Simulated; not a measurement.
# ScCoC2: a trial structure relaxed

Aim: relax ScCoC2 from this start, structure listed in a database for this formula (P4/nmm, No. 129), and see where it ends.

Computed with an electronic-structure code (DFT PBE, scalar-relativistic, plane waves, PAW, unless a step's input says otherwise).

**1. The system as given**

It takes space group P4/nmm (No. 129, tetragonal). The conventional cell has a = 3.343 Å, b = 3.343 Å, c = 7.181 Å, α = 90.00°, β = 90.00°, γ = 90.00°. Sc (site symmetry 4mm) has 5 C at 2.21 to 2.36 Å in its first shell of neighbours. Around Co (site symmetry -4m2) lie 4 C at 1.99 Å. C (site symmetry 4mm) is surrounded by 1 C at 1.41 Å and 4 Co at 1.99 Å. Around C (site symmetry 4mm) lie 1 C at 1.41 Å and 5 Sc at 2.21 to 2.36 Å.

Structure file:

```
Sc Co C
1.0
     3.34281    0.00000    0.00000
     0.00000    3.34281    0.00000
     0.00000    0.00000    7.18148
Sc Co C
2 2 4
Direct
  0.50000 0.00000 0.65433
  0.00000 0.50000 0.34567
  0.50000 0.50000 0.00000
  0.00000 0.00000 0.00000
  0.00000 0.50000 0.85013
  0.50000 0.00000 0.34670
  0.50000 0.00000 0.14987
  0.00000 0.50000 0.65330
```

**2. Probe: one point at the start**

Contents of input.yaml:

```yaml
crystal:
  lattice:
    - [3.342811155, 0.0, 0.0]
    - [0.0, 3.342811155, 0.0]
    - [0.0, 0.0, 7.18148119]
  atoms:
    - { symbol: Sc, position: [0.5, 0.0, 0.65433093] }
    - { symbol: Sc, position: [0.0, 0.5, 0.34566907] }
    - { symbol: Co, position: [0.5, 0.5, 0.0], spin: 3.0 }
    - { symbol: Co, position: [0.0, 0.0, 0.0], spin: 3.0 }
    - { symbol: C, position: [0.0, 0.5, 0.85013185] }
    - { symbol: C, position: [0.5, 0.0, 0.34670389] }
    - { symbol: C, position: [0.5, 0.0, 0.14986815] }
    - { symbol: C, position: [0.0, 0.5, 0.65329611] }
basis:
  ecutwfc: 420
kpoints:
  mp_grid: { grid: [6, 6, 4] }
hamiltonian:
  xc: pbe
scf:
  occupations: { method: gaussian, width: 0.1 }
  lower_state_search: "off"
output:
  forces: true
  stress: true
  eigenvalues: true
  populations: true
magnetization:
  spin_polarized: true
```

Started as:

```bash
dft run input.yaml --threads 1 --pin off --max-ram 2560MiB --backend cpu --events-out ev --progress --plain --runs-dir out
```

Output (excerpt; [...] marks lines left out):

```text
[...]
SCF converged after 21 iterations
Magnetization: -0.0000 μB (36.0000 up, 36.0000 down)
Absolute magnetization: 0.0000 μB (∫|ρ↑−ρ↓|, with the PAW one-centre terms)
Spin contamination: 0.0000 ħ² per cell (⟨S²⟩ above its minimum at these occupations)
[...]
Free energy (F): -15530.306080 eV
[...]
E sigma→0 (E₀):  -15530.301621 eV
Entropy (-TS):   -0.008918 eV (-1.115 meV/atom)
Fermi energy:    14.609817 eV
[...]
--- Forces (eV/Å), atoms counted from 1 ---
  atom   1  Sc     0.00000000     0.00000000    -0.09067597
  atom   2  Sc     0.00000000     0.00000000     0.09067597
  atom   3  Co     0.00000000     0.00000000     0.00000000
[...]
  atom   7  C      0.00000000     0.00000000     0.07189163
  atom   8  C      0.00000000     0.00000000    -0.07270349
[...]
--- Stress (GPa, compression-positive) ---
        3.161610       0.000000       0.000000
        0.000000       3.161610       0.000000
        0.000000       0.000000       0.849156
  P = ⅓ Tr σ = 2.3908 GPa (23.908 kbar)
--- Band table (eV; the first three rows and the last of 60) ---
[...]
--- Löwdin populations: 8 sites ---
  site symbol       q [e]    m [muB]
     0     Sc     10.2073     0.0000
     1     Sc     10.2073     0.0000
     2     Co     16.4406    -0.0000
     3     Co     16.4406    -0.0000
     4      C      4.5197     0.0000
     5      C      4.6199    -0.0000
     6      C      4.5197     0.0000
     7      C      4.6199    -0.0000
  spilling = 0.005903 (of n_electrons = 72.000000)
```

Run time: 31 s. Hardware: 1 thread of Arm Neoverse V1, shared host; peak memory 0.47 GiB.

By site:

| atom | Löwdin electrons |
| --- | --- |
| Sc1 | 10.21 |
| Sc2 | 10.21 |
| Co3 | 16.44 |
| Co4 | 16.44 |
| C5 | 4.52 |
| C6 | 4.62 |
| C7 | 4.52 |
| C8 | 4.62 |

The Löwdin counts miss 0.43 of the 72 electrons, which the atomic orbitals do not span, so they are no charges.

Read-out: pressure 2.4 GPa, largest force 0.09 eV/Å, gap on this mesh none (metal). By this gap the next run takes a mesh of 12×12×6.

[end of part 1 of 2]
